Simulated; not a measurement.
# GeO2+ (doublet): correlated methods under varied settings

What do other methods and options give for GeO2+ (doublet) at this geometry, and how long do they take?

Program: an electronic-structure code, Gaussian basis. Level of theory: the settings change from run to run. These are calculated values, not measurements.

28 further runs of the same task are left out: 12 for a known fault of the program, 2 that didn't finish, 14 set aside as unsound or not needed.

### 1 What is computed

The geometry is a PBE0/def2-TZVP stationary point (not a proven minimum) of the parent state, kept for this charge and spin. No spin-orbit coupling is included. The filled d shell of Ge may be among the frozen orbitals whatever the setting's name suggests; the logs give the count.

3 atoms, charge 1, spin multiplicity 2.

Atoms are counted from 1 here; the program's logs count them from 0.

Bond lengths: Ge1–O2 1.673 Å, O2–O3 1.292 Å. Angles: Ge1–O2–O3 180.0°.

### 2 CCSD on ROHF/STO-3G

in.yaml

```yaml
crystal:
  periodic: [false, false, false]
  atoms:
    - {symbol: Ge, position_ang: [0.000000, 0.000000, 1.545900]}
    - {symbol: O, position_ang: [0.000000, 0.000000, -0.127100]}
    - {symbol: O, position_ang: [0.000000, 0.000000, -1.418800]}
basis:
  gaussian: {orbitals: STO-3G}
total_charge: 1
magnetization: {spin_polarized: false, initial_magnetization: 1}
correlation: {method: ccsd, electrons: all}
```

Command:

```
$ dft run in.yaml --threads 1 --pin off --events-out ev --progress --plain --max-ram 2393MiB
```

The log of the run, cut to the lines that bear on the results:

```text
Functional definition: HF
  name "HF"
  cite "Fock, Z. Phys. 61, 126 (1930) doi:10.1007/BF01340294"
  parent pbe
[...]
323 factors; integrals over basis functions are off by at most 3.7e-5 eV
[...]
mean field -59842.78483258 eV, -2199.1817797011 hartree, gradient 3.4e-6 eV, S^2 0.750000; 6 other end points of the search recorded, 0 dependent functions left out
[...]
determinant -59842.78483258 eV, -2199.1817797011 hartree, with singles and doubles -59846.47807863 eV, -2199.3175039898 hartree
determinant -59835.34833021 eV, -2198.9084932792 hartree, with singles and doubles -59841.67438951 eV, -2199.1409716709 hartree
reference -59842.78483258 eV, -2199.1817797011 hartree; 24, 23 occupied and 4, 5 virtual orbitals, 323 factors
second order -3.08381567 eV of doubles, -0.01481848 eV of singles
cycle   1  -3.69242175 eV  change    8.2e-4 eV  update   4.0e-3
[...]
cycle   9  -3.70391656 eV  change    3.5e-5 eV  update   2.5e-5
WARN: the results are in doubt because among natural orbitals full CI differs from the method by -0.209 eV
Total energy: -59846.48874914 eV, -2199.3178961240 hartree
In doubt: among natural orbitals full CI differs from the method by -0.209 eV
```

It took 2.4 s on 1 thread of Arm Neoverse V2, shared host.

From the report: correlation -3.7039 eV; T1 0.029; largest double amplitude 0.11. The program marks this result as in doubt; its last lines say why.

### 3 CCSD(T) on ROHF/STO-3G

Edit in.yaml of step 2 so:

```diff
@@ -7,5 +7,5 @@
 basis:
-  gaussian: {orbitals: STO-3G}
+  gaussian: {orbitals: STO-3G, point_charges: [{charge: 0.50, position_ang: [4.773, 0.595, -0.605]}]}
 total_charge: 1
 magnetization: {spin_polarized: false, initial_magnetization: 1}
-correlation: {method: ccsd, electrons: all}
+correlation: {method: ccsd_t, electrons: outside_noble_gas}
```

The command is unchanged.

The log of the run, cut to the lines that bear on the results:

```text
Functional definition: HF
  name "HF"
  cite "Fock, Z. Phys. 61, 126 (1930) doi:10.1007/BF01340294"
  parent pbe
[...]
323 factors; integrals over basis functions are off by at most 3.7e-5 eV
[...]
mean field -59841.39928365 eV, -2199.1308617169 hartree, gradient 2.2e-6 eV, S^2 0.750000; 7 other end points of the search recorded, 0 dependent functions left out
[...]
determinant -59841.39928365 eV, -2199.1308617169 hartree, with singles and doubles -59845.02767399 eV, -2199.2642026025 hartree
determinant -59841.38225979 eV, -2199.1302361014 hartree, with singles and doubles -59845.00757053 eV, -2199.2634638138 hartree
determinant -59841.39928365 eV, -2199.1308617169 hartree, with singles and doubles -59845.03785643 eV, -2199.2645768003 hartree
determinant -59841.38225979 eV, -2199.1302361014 hartree, with singles and doubles -59845.01768782 eV, -2199.2638356175 hartree
[...]
16 core orbitals not correlated, not the lowest: weight in the atoms' cores, before any rotation towards them, 0.898 or more for the frozen orbitals, at most 0.066 for the correlated occupied ones
reference -59841.39928365 eV, -2199.1308617169 hartree; 8, 7 occupied and 4, 5 virtual orbitals, 323 factors
second order -3.01215336 eV of doubles, -0.01463989 eV of singles
cycle   1  -3.63857251 eV  change    2.7e-7 eV  update   3.7e-6
perturbative correction -0.40304424 eV, -0.0148116026 hartree
Total energy: -59845.44090040 eV, -2199.2793883930 hartree
```

Run time: 2.4 s. Hardware: 1 thread of Arm Neoverse V2, shared host.

From the report: correlation -4.0416 eV; T1 0.051; largest double amplitude 0.11.

### 4 CCSD on ROHF/cc-pVDZ

in.yaml

```yaml
crystal:
  periodic: [false, false, false]
  atoms:
    - {symbol: Ge, position_ang: [0.000000, 0.000000, 1.545900]}
    - {symbol: O, position_ang: [0.000000, 0.000000, -0.127100]}
    - {symbol: O, position_ang: [0.000000, 0.000000, -1.418800]}
basis:
  gaussian: {orbitals: cc-pVDZ}
total_charge: 1
magnetization: {spin_polarized: false, initial_magnetization: 1}
correlation: {method: ccsd, electrons: outside_noble_gas}
```

The command is unchanged.

The log of the run, cut to the lines that bear on the results:

```text
Functional definition: HF
  name "HF"
  cite "Fock, Z. Phys. 61, 126 (1930) doi:10.1007/BF01340294"
  parent pbe
[...]
591 factors; integrals over basis functions are off by at most 1.0e-3 eV
[...]
mean field -60535.70844127 eV, -2224.6462526399 hartree, gradient 3.4e-6 eV, S^2 0.750000; 4 other end points of the search recorded, 0 dependent functions left out
[...]
determinant -60535.70844127 eV, -2224.6462526399 hartree, with singles and doubles -60546.99345203 eV, -2225.0609691358 hartree
determinant -60528.55616318 eV, -2224.3834112680 hartree, with singles and doubles -60541.84263548 eV, -2224.8716801191 hartree
16 core orbitals not correlated: weight in the atoms' cores, before any rotation towards them, 0.982 or more for the frozen orbitals, at most 0.013 for the correlated occupied ones
reference -60535.70844127 eV, -2224.6462526399 hartree; 8, 7 occupied and 31, 32 virtual orbitals, 591 factors
second order -10.55997853 eV of doubles, -0.09448411 eV of singles
cycle   1  -11.28921808 eV  change   -4.2e-3 eV  update   3.7e-3
[...]
cycle  10  -11.29532343 eV  change   -2.8e-6 eV  update   8.4e-6
WARN: the results are in doubt because among natural orbitals full CI differs from the method by -0.087 eV
Total energy: -60547.00376470 eV, -2225.0613481196 hartree
In doubt: among natural orbitals full CI differs from the method by -0.087 eV
```

Wall time 8.5 s (1 thread of Arm Neoverse V2, shared host).

From the report: correlation -11.2953 eV; T1 0.041; largest double amplitude 0.09. Mind the lines of doubt at the end of the log.

### 5 BCCD on ROHF/STO-3G

Edit in.yaml of step 4 so:

```diff
@@ -7,5 +7,6 @@
 basis:
-  gaussian: {orbitals: cc-pVDZ}
+  gaussian: {orbitals: STO-3G}
 total_charge: 1
 magnetization: {spin_polarized: false, initial_magnetization: 1}
-correlation: {method: ccsd, electrons: outside_noble_gas}
+correlation: {method: bccd, electrons: all}
+output: {forces: true}
```

The command is unchanged.

The log of the run, cut to the lines that bear on the results:

```text
Functional definition: HF
  name "HF"
  cite "Fock, Z. Phys. 61, 126 (1930) doi:10.1007/BF01340294"
  parent pbe
[...]
323 factors; integrals over basis functions are off by at most 3.7e-5 eV
[...]
mean field -59842.78483258 eV, -2199.1817797011 hartree, gradient 3.4e-6 eV, S^2 0.750000; 6 other end points of the search recorded, 0 dependent functions left out
[...]
determinant -59842.78483258 eV, -2199.1817797011 hartree, with singles and doubles -59846.47807863 eV, -2199.3175039898 hartree
determinant -59835.34833021 eV, -2198.9084932792 hartree, with singles and doubles -59841.67438951 eV, -2199.1409716709 hartree
reference -59842.78483258 eV, -2199.1817797011 hartree; 24, 23 occupied and 4, 5 virtual orbitals, 323 factors
second order -3.08381567 eV of doubles, -0.01481848 eV of singles
cycle   1  -3.56064236 eV  change    1.3e-1 eV  update   5.6e-2
[...]
cycle  17  -3.58981156 eV  change   -4.1e-6 eV  update   3.3e-6
WARN: the results are in doubt because among natural orbitals full CI differs from the method by -0.247 eV
[...]
Total energy: -59846.37464415 eV, -2199.3137028427 hartree
Atom 0 at     0.000000     0.000000     1.545900 Å, force    -0.000000     0.000000    -3.856175 eV/Å
Atom 1 at     0.000000     0.000000    -0.127100 Å, force     0.000000    -0.000000     8.764911 eV/Å
Atom 2 at     0.000000     0.000000    -1.418800 Å, force    -0.000000     0.000000    -4.908736 eV/Å
Dipole moment:     0.000000    -0.000000     0.205448 e Å
In doubt: among natural orbitals full CI differs from the method by -0.247 eV
```

Wall time 8 s (1 thread of Arm Neoverse V2, shared host).

From the report: correlation -3.5898 eV; largest double amplitude 0.11. The program marks this result as in doubt; its last lines say why.

### 6 BCCD(T) on ROHF/6-31G

Edit in.yaml of step 5 so:

```diff
@@ -7,6 +7,6 @@
 basis:
-  gaussian: {orbitals: STO-3G}
+  gaussian: {orbitals: 6-31G}
 total_charge: 1
 magnetization: {spin_polarized: false, initial_magnetization: 1}
-correlation: {method: bccd, electrons: all}
+correlation: {method: bccd_t, electrons: outside_noble_gas}
 output: {forces: true}
```

Same command.

The log of the run, cut to the lines that bear on the results:

```text
Functional definition: HF
  name "HF"
  cite "Fock, Z. Phys. 61, 126 (1930) doi:10.1007/BF01340294"
  parent pbe
[...]
408 factors; integrals over basis functions are off by at most 5.5e-4 eV
[...]
mean field -60526.10540567 eV, -2224.2933475904 hartree, gradient 2.7e-6 eV, S^2 0.750000; 3 other end points of the search recorded, 0 dependent functions left out
[...]
determinant -60526.10540567 eV, -2224.2933475904 hartree, with singles and doubles -60533.46012086 eV, -2224.5636283887 hartree
determinant -60518.86872362 eV, -2224.0274044306 hartree, with singles and doubles -60528.57042311 eV, -2224.3839353105 hartree
16 core orbitals not correlated: weight in the atoms' cores, before any rotation towards them, 0.969 or more for the frozen orbitals, at most 0.020 for the correlated occupied ones
reference -60526.10540567 eV, -2224.2933475904 hartree; 8, 7 occupied and 23, 24 virtual orbitals, 408 factors
second order -6.84262049 eV of doubles, -0.04032059 eV of singles
cycle   1  -7.28009740 eV  change   -1.5e-2 eV  update   3.9e-2
[...]
cycle  15  -7.30704663 eV  change   -2.4e-6 eV  update   2.9e-6
perturbative correction -0.33523595 eV, -0.0123196940 hartree
[...]
Total energy: -60533.74768824 eV, -2224.5741962950 hartree
Atom 0 at     0.000000     0.000000     1.545900 Å, force    -0.000000    -0.000000     2.911302 eV/Å
Atom 1 at     0.000000     0.000000    -0.127100 Å, force    -0.000000     0.000000     1.401585 eV/Å
Atom 2 at     0.000000     0.000000    -1.418800 Å, force     0.000000     0.000000    -4.312887 eV/Å
Dipole moment:     0.000000    -0.000000     0.669254 e Å
```

Run time: 7 s. Hardware: 1 thread of Arm Neoverse V2, shared host.

From the report: correlation -7.6423 eV; largest double amplitude 0.09.

### 7 CCSDT(Q) on ROHF/STO-3G

Edit in.yaml of step 6 so:

```diff
@@ -7,6 +7,5 @@
 basis:
-  gaussian: {orbitals: 6-31G}
+  gaussian: {orbitals: STO-3G, fitting: {mean_field: def2-universal-jkfit}}
 total_charge: 1
 magnetization: {spin_polarized: false, initial_magnetization: 1}
-correlation: {method: bccd_t, electrons: outside_noble_gas}
-output: {forces: true}
+correlation: {method: ccsdt_q, electrons: valence}
```

Same command.

The log of the run, cut to the lines that bear on the results:

```text
Functional definition: HF
  name "HF"
  cite "Fock, Z. Phys. 61, 126 (1930) doi:10.1007/BF01340294"
  parent pbe
[...]
420 factors; integrals over basis functions are off by at most 1.6e-2 eV
[...]
mean field -59842.80178053 eV, -2199.1824025267 hartree, gradient 1.8e-6 eV, S^2 0.750000; 5 other end points of the search recorded, 0 dependent functions left out
[...]
determinant -59842.80178053 eV, -2199.1824025267 hartree, with singles and doubles -59846.47013784 eV, -2199.3172121714 hartree
determinant -59835.36505950 eV, -2198.9091080693 hartree, with singles and doubles -59841.66137596 eV, -2199.1404934318 hartree
11 core orbitals not correlated: weight in the atoms' cores, before any rotation towards them, 1.000 or more for the frozen orbitals, at most 0.000 for the correlated occupied ones
reference -59842.80178053 eV, -2199.1824025267 hartree; 13, 12 occupied and 4, 5 virtual orbitals, 420 factors
second order -3.05375049 eV of doubles, -0.01476215 eV of singles
cycle   1  -3.00956484 eV  change    5.9e-2 eV  update   2.0e-1
[...]
cycle  27  -4.12588595 eV  change    2.3e-6 eV  update   1.5e-6
perturbative correction 0.01516604 eV, 0.0005573418 hartree
Total energy: -59846.91250044 eV, -2199.3334686970 hartree
```

It took 13 s on 1 thread of Arm Neoverse V2, shared host; peak memory 0.56 GiB.

From the report: correlation -4.1107 eV; T1 0.041; largest double amplitude 0.15.

### 8 All runs side by side

Where basis and cores are those of an earlier RCCSDT(Q)/cc-pVDZ run (-60547.4857 eV), and the state is the same kind, the miss against it is given. † marks a result that the program doubts.

```
                                         level         correlated  functions  energy (eV)  from RCCSDT(Q) (meV)   time
                         CCSD on ROHF/STO-3G †                all         28  -59846.4887                        2.4 s
CCSD(T) on ROHF/STO-3G (beside a point charge)  outside noble gas         28  -59845.4409                        2.4 s
                        CCSD on ROHF/cc-pVDZ †  outside noble gas         55  -60547.0038                 481.9  8.5 s
                         BCCD on ROHF/STO-3G †                all         28  -59846.3746                          8 s
                         BCCD(T) on ROHF/6-31G  outside noble gas         47  -60533.7477                          7 s
                       CCSDT(Q) on ROHF/STO-3G            valence         28  -59846.9125                         13 s
```

### 9 Summary of results

| quantity | value |
| --- | --- |
| runs | 6 |
| quickest | CCSD on ROHF/STO-3G †, 2.4 s |
| slowest | CCSDT(Q) on ROHF/STO-3G, 13 s |

**Reading.** Total energies in different bases, with other cores or another treatment of relativity can't be set against each other. CCSDT(Q) on ROHF/STO-3G took 5 times as long as CCSD on ROHF/STO-3G †; the jobs differ in more than the method.
